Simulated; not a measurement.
Wanted: the native input for a run.

| Quantity | Value |
| --- | --- |
| Task | density of states |
| Functional | PBEsol |
| Potentials or basis | built-in PAW |
| Cutoff | 420 eV (not typed: the program's choice for these potentials) |
| k mesh | 8 × 8 × 4 |
| Occupations | fermi-dirac, width 0.05 eV |
| Spin | no spin polarisation |

HfTeSe:

```xyz
3
Lattice="3.8840 0.0000 0.0000 -1.9420 3.3637 0.0000 0.0000 0.0000 6.7696" Properties=species:S:1:pos:R:3 pbc="T T T"
Hf    0.0000    0.0000    6.6461
Te    1.9420    1.1212    1.6972
Se    0.0000    2.2424    5.1958
```

The cell comes from a database or a generator and needn't be the stable form of this composition.

These files were run (other wordings do the same):

input.yaml

```yaml
crystal:
  lattice:
    - [3.8840129109, 0.0, 0.0]
    - [-1.9420064555, 3.3636538495, 0.0]
    - [0.0, 0.0, 6.76957965]
  atoms:
    - { symbol: Hf, position: [0.0, 0.0, 0.98176568] }
    - { symbol: Te, position: [0.6666666667, 0.3333333333, 0.250715] }
    - { symbol: Se, position: [0.3333333333, 0.6666666667, 0.76751931] }
hamiltonian:
  xc: pbesol
  pseudopotentials: { kind: paw }
kpoints:
  mp_grid: { grid: [8, 8, 4] }
scf:
  occupations: { method: fermi_dirac, width: 0.05 }
  n_extra_bands: 7
output:
  forces: true
  stress: true
  eigenvalues: true
  dos: { projected: false, de: 0.05, nscf_kmesh: { grid: [12, 12, 6] } }
  write_density: true
  write_potential: true
  elf: true
  volumetric_format: npy
```

Potentials or basis: built-in PAW.

The run is started by

```bash
$ dft run input.yaml --threads 2 --pin off --max-ram 5632MiB --backend cpu --events-out ev --progress --plain --runs-dir out
```

It gave:

The pressure is -1.9 GPa and the largest force is 0.096 eV/Å. The band gap on the k mesh is none (metal or under the smearing width) and the density of states at the Fermi level is 0.10 states/eV per cell.

Caveat: this functional lacks dispersion, which binds the layers, so the pressure and a relaxed spacing across them are unreliable; the PAW data sets come from PBE, with cores solved anew for the run's functional, which leaves a small shift of forces and pressure.

It took 20 s on 2 threads of Intel(R) Xeon(R) Processor @ 2.50GHz (Skylake/Cascade Lake), with other jobs on the host, peak memory 0.55 GiB.
